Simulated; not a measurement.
The system is MoPd.

```xyz
2
Lattice="1.3877 0.8012 4.6448 -1.3877 0.8012 4.6448 0.0000 -1.6023 4.6448" Properties=species:S:1:pos:R:3 pbc="T T T"
Pd    0.0000    0.0000    6.9672
Mo    0.0000    0.0000    0.0000
```

The cell comes from a database or a generator and needn't be the stable form of this composition.

- Program: an electronic-structure code
- Task: single point
- Functional: PBE
- Potentials or basis: all-electron LAPW, scalar-relativistic
- Cutoff: 262 eV (chosen from the basis error)
- Basis error allowed: 0.001 eV/atom
- k mesh: 11 × 11 × 11
- Occupations: fermi-dirac, width 0.05 eV
- Spin: no spin polarisation

On this cell: pressure -1.4 GPa; largest force under 0.003 eV/Å; band gap on the k mesh none (metal or under the smearing width).

The same run follows on a disturbed copy (atoms moved at random, drawn with an rms of 0.05 Å):

```
Pd Mo
1.0
     1.38767    0.80117    4.64477
    -1.38767    0.80117    4.64477
     0.00000   -1.60234    4.64477
Pd Mo
1 1
Direct
  0.47339 0.51925 0.50220
  0.98052 0.03399 0.98878
```

Problem. What changes?

Solution. The energy (extrapolated to zero smearing) moves by +3.1 meV/atom; pressure -1.2 GPa; largest force 0.261 eV/Å; band gap on the k mesh none (metal or under the smearing width).

Forces in eV/Å, atoms in the order of the input:
```
Pd  -0.015  0.056  0.254
Mo   0.015 -0.056 -0.254
```

Stress tensor (GPa, compression positive):
```
-1.31  0.02 -0.02
 0.02 -1.12  0.17
-0.02  0.17 -1.30
```

Cost: of two timed runs behind this (PBE single point; inputs of 2 atoms), the shorter needed 77 s of wall time and the longer 10 min, on one thread of Arm Neoverse V1. Launch command: `dft run input.yaml --threads 1 --pin off --max-ram 3072MiB --backend cpu --events-out ev --progress --plain --runs-dir out`. The hosts were shared, so the times are rough. The program was a development build.
